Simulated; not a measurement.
# CH11GeNSi2: inputs that go wrong

Aim: try 3 inputs for CH11GeNSi2 as typed, read how each ends, and find what has to change.

Computed with an electronic-structure code, Gaussian basis. Level: the settings change from run to run.

**1. The geometry**

The structure was relaxed beforehand with PBE0-D4 in a triple-zeta def2 set.

16 atoms, charge 0, spin multiplicity 1.

Atoms are counted from 1 here; the program's logs count them from 0.

Bond lengths: C1–Si2 1.865 Å, C1–H6 1.093 Å, C1–H7 1.093 Å, C1–H8 1.093 Å, Si2–N3 1.733 Å, Si2–H9 1.491 Å, Si2–H10 1.491 Å, N3–Si4 1.727 Å, N3–Ge5 1.851 Å, Si4–H11 1.489 Å, Si4–H12 1.488 Å, Si4–H13 1.490 Å, Ge5–H14 1.538 Å, Ge5–H15 1.538 Å, Ge5–H16 1.538 Å. Angles: Si2–C1–H6 111.1°, Si2–C1–H7 110.6°, Si2–C1–H8 110.8°, H6–C1–H7 107.8°, H6–C1–H8 108.2°, H7–C1–H8 108.3°, C1–Si2–N3 112.6°, C1–Si2–H9 110.0°, C1–Si2–H10 108.9°, N3–Si2–H9 106.4°, N3–Si2–H10 110.2°, H9–Si2–H10 108.6°, Si2–N3–Si4 120.7°, Si2–N3–Ge5 119.9°, Si4–N3–Ge5 119.4°, N3–Si4–H11 112.5°, N3–Si4–H12 111.4°, N3–Si4–H13 107.9° and more.

**2. Input 1**

Input file in.yaml:

```yaml
crystal:
  periodic: [false, false, false]
  atoms:
    - {symbol: C, position_ang: [-3.325835, 1.323140, -2.694170]}
    - {symbol: Si, position_ang: [-0.891805, -1.137320, -2.032979]}
    - {symbol: N, position_ang: [0.930230, -0.433903, 0.595150]}
    - {symbol: Si, position_ang: [4.099190, 0.280416, 0.285226]}
    - {symbol: Ge, position_ang: [-0.506061, -0.514364, 3.783291]}
    - {symbol: H, position_ang: [-4.644470, 1.506243, -1.114419]}
    - {symbol: H, position_ang: [-4.420272, 0.828277, -4.375482]}
    - {symbol: H, position_ang: [-2.442673, 3.161907, -3.012661]}
    - {symbol: H, position_ang: [0.890808, -1.340870, -4.206111]}
    - {symbol: H, position_ang: [-2.174872, -3.621445, -1.689968]}
    - {symbol: H, position_ang: [5.628776, -1.936241, -0.527770]}
    - {symbol: H, position_ang: [4.508898, 2.336890, -1.589466]}
    - {symbol: H, position_ang: [5.040449, 1.136234, 2.796452]}
    - {symbol: H, position_ang: [0.958685, -2.374670, 5.468257]}
    - {symbol: H, position_ang: [-3.252753, -1.398373, 3.435080]}
    - {symbol: H, position_ang: [-0.441572, 2.141564, 4.962907]}
basis:
  gaussian: {orbitals: def2-TZVPP, final_grid: {core_spheres: 5, valence_spheres: 4, degree: 11}}
magnetization: {spin_polarized: true, initial_magnetization: 0}
hamiltonian: {xc: {name: HSE06}, dispersion: d4}
output: {forces: true}
```

On the command line:

```console
$ dft run in.yaml --threads 4 --pin off --events-out ev --progress --plain --max-ram 11315MiB
```

Standard output:

```text
Functional definition: HSE06
  name "HSE06"
  cite "Heyd, Scuseria & Ernzerhof, J. Chem. Phys. 118, 8207 (2003) doi:10.1063/1.1564060"
  cite "Krukau, Vydrov, Izmaylov & Scuseria, J. Chem. Phys. 125, 224106 (2006) doi:10.1063/1.2404663"
  cite "Heyd & Scuseria, J. Chem. Phys. 120, 7274 (2004) doi:10.1063/1.1668634"
  cite "Ernzerhof & Perdew, J. Chem. Phys. 109, 3313 (1998) doi:10.1063/1.476928"
  cite "Perdew, Burke & Ernzerhof, Phys. Rev. Lett. 77, 3865 (1996) doi:10.1103/PhysRevLett.77.3865"
  parent pbe
  parameter a = 0.25
  parameter omega = 0.11/bohr
  # The whole range is PBE's own exchange, as in plane waves. The composition of these papers is wPBEh.
  exchange = pbe_x - a*pbe_x_sr(omega) + a*exact_x_sr(omega)
  correlation = pbe_c
1967 factors; their error is unknown
195 factors; integrals over basis functions are off by at most 4.1e-6 eV
mean field evaluation 1: about -74867.2088 eV, gradient 7.9e1 eV
mean field evaluation 2: about -74536.7759 eV, gradient 1.1e2 eV
mean field evaluation 4: about -74592.9483 eV, gradient 1.5e2 eV
mean field evaluation 8: about -74911.3453 eV, gradient 4.5e0 eV
mean field evaluation 16: about -74914.7743 eV, gradient 2.3e0 eV
mean field evaluation 32: about -74917.3169 eV, gradient 4.0e-5 eV
Error: SIGTERM received: run cancelled behind 62 evaluations of the mean field
```

It took 91 s on 4 threads of Arm Neoverse V2, shared host.

**Diagnosis.** The run hit its time limit. The coordinates are in bohr but typed as ångström. The shortest distance is 2.06 Å (C1–H8), against 1.09 Å in the relaxed molecule. Fix: take the coordinates from the file in ångström.

**3. Input 2**

Input file in.yaml:

```yaml
crystal:
  periodic: [false, false, false]
  atoms:
    - {symbol: C, position_ang: [-1.759955, 0.700175, -1.425693]}
    - {symbol: Si, position_ang: [-0.471923, -0.601844, -1.075806]}
    - {symbol: N, position_ang: [0.492256, -0.229612, 0.314940]}
    - {symbol: Si, position_ang: [2.169197, 0.148390, 0.150935]}
    - {symbol: Ge, position_ang: [-0.267796, -0.272190, 2.002031]}
    - {symbol: H, position_ang: [-2.457747, 0.797069, -0.589725]}
    - {symbol: H, position_ang: [-2.339106, 0.438305, -2.315404]}
    - {symbol: H, position_ang: [-1.292606, 1.673208, -1.594231]}
    - {symbol: H, position_ang: [0.471395, -0.709558, -2.225777]}
    - {symbol: H, position_ang: [-1.150892, -1.916385, -0.894292]}
    - {symbol: H, position_ang: [2.978619, -1.024614, -0.279284]}
    - {symbol: H, position_ang: [2.386005, 1.236628, -0.841109]}
    - {symbol: H, position_ang: [2.667289, 0.601269, 1.479818]}
    - {symbol: H, position_ang: [0.507314, -1.256621, 2.893676]}
    - {symbol: H, position_ang: [-1.721282, -0.739987, 1.817765]}
    - {symbol: H, position_ang: [-0.233670, 1.133266, 2.626256]}
basis:
  gaussian: {orbitals: cc-pVTZ}
total_charge: -1
magnetization: {spin_polarized: true, initial_magnetization: 1}
hamiltonian: {xc: {name: HF}}
correlation: {method: mp2, frozen_orbitals: {C: 9}}
output: {forces: true}
```

The command is unchanged.

Standard output:

```text
Functional definition: HF
  name "HF"
  cite "Fock, Z. Phys. 61, 126 (1930) doi:10.1007/BF01340294"
  parent pbe
  exchange = exact_x
  correlation = 0
Error: "frozen_orbitals" has no count for Si
```

Run time: 0.05 s. Hardware: 4 threads of Arm Neoverse V2, shared host.

**Diagnosis.** The program refused the input. Frozen orbitals are typed for one element alone, and the program wants a count for each. It also asks for charge -1 and multiplicity 2, another species or state than the molecule above. Fix: leave frozen_orbitals out, or give every element a count that its core really has, and set charge and spin to those of the species named.

**4. Input 3**

Input file in.yaml:

```yaml
crystal:
  periodic: [false, false, false]
  atoms:
    - {symbol: C, position_ang: [-1.759955, 0.700175, -1.425693]}
    - {symbol: Si, position_ang: [-0.471923, -0.601844, -1.075806]}
    - {symbol: N, position_ang: [0.492256, -0.229612, 0.314940]}
    - {symbol: Si, position_ang: [2.169197, 0.148390, 0.150935]}
    - {symbol: Ge, position_ang: [-0.267796, -0.272190, 2.002031]}
    - {symbol: H, position_ang: [-2.457747, 0.797069, -0.589725]}
    - {symbol: H, position_ang: [-2.339106, 0.438305, -2.315404]}
    - {symbol: H, position_ang: [-1.292606, 1.673208, -1.594231]}
    - {symbol: H, position_ang: [0.471395, -0.709558, -2.225777]}
    - {symbol: H, position_ang: [-1.150892, -1.916385, -0.894292]}
    - {symbol: H, position_ang: [2.978619, -1.024614, -0.279284]}
    - {symbol: H, position_ang: [2.386005, 1.236628, -0.841109]}
    - {symbol: H, position_ang: [2.667289, 0.601269, 1.479818]}
    - {symbol: H, position_ang: [0.507314, -1.256621, 2.893676]}
    - {symbol: H, position_ang: [-1.721282, -0.739987, 1.817765]}
    - {symbol: H, position_ang: [-0.233670, 1.133266, 2.626256]}
basis:
  gaussian: {orbitals: def2-TZVPP, fitting: {mean_field: cc-pVTZ-jkfit}, point_charges: [{charge: 2.00, position_ang: [6.015, 0.001, -0.071]}]}
hamiltonian: {xc: {name: CCSD(T)}}
scf: {lower_state_search: full}
```

Launched as before.

Standard output:

```text
Error: YAML parse error: error: line 22 column 19: hamiltonian.xc: no functional is named "CCSD(T)"; the names, which are not case-sensitive, are SVWN5, SPW92, PBE, PBE0, PBEsol, revPBE, revPBE0, RPBE, rPW86-PBE, HSE06, wPBEh, LC-wPBE, HISS, HF, BLYP, B3LYP, B3LYP5, BHLYP, CAM-B3LYP, r2SCAN, r2SCANh, r2SCAN0, r2SCAN50, B97, wB97, wB97X, wB97X-V, B97M-V, wB97M-V, B2PLYP, B2GP-PLYP, PBE0-DH, PBE-QIDH
  --> <input>:22:19
   |
20 | basis:
21 |   gaussian: {orbitals: def2-TZVPP, fitting: {mean_field: cc-pVTZ-jkfit}, point_char…
22 | hamiltonian: {xc: {name: CCSD(T)}}
   |                   ^ hamiltonian.xc: no functional is named "CCSD(T)"; the names, which are not case-sensitive, are SVWN5, SPW92, PBE, PBE0, PBEsol, revPBE, revPBE0, RPBE, rPW86-PBE, HSE06, wPBEh, LC-wPBE, HISS, HF, BLYP, B3LYP, B3LYP5, BHLYP, CAM-B3LYP, r2SCAN, r2SCANh, r2SCAN0, r2SCAN50, B97, wB97, wB97X, wB97X-V, B97M-V, wB97M-V, B2PLYP, B2GP-PLYP, PBE0-DH, PBE-QIDH
23 | scf: {lower_state_search: full}
   |
```

Wall time 0.05 s (4 threads of Arm Neoverse V2, shared host).

**Diagnosis.** Refused before any calculation. The method's name isn't one that the program takes here. To mend it, set xc to hf, put the coupled-cluster method under correlation, and drop any dispersion key, and remove the point charge.

**5. How the tries ended**

```csv
input,level,ended,cause,time
1,HSE06/def2-TZVPP,timeout,the coordinates are in bohr but typed as ångström,91 s
2,MP2/cc-pVTZ,refused,"frozen orbitals are typed for one element alone, and the program wants a count for each",0.05 s
3,CCSD(T)/def2-TZVPP,refused,the method's name isn't one that the program takes here,0.05 s
```

In words: 1 timeout, 2 refused. A refusal costs next to no computing time.
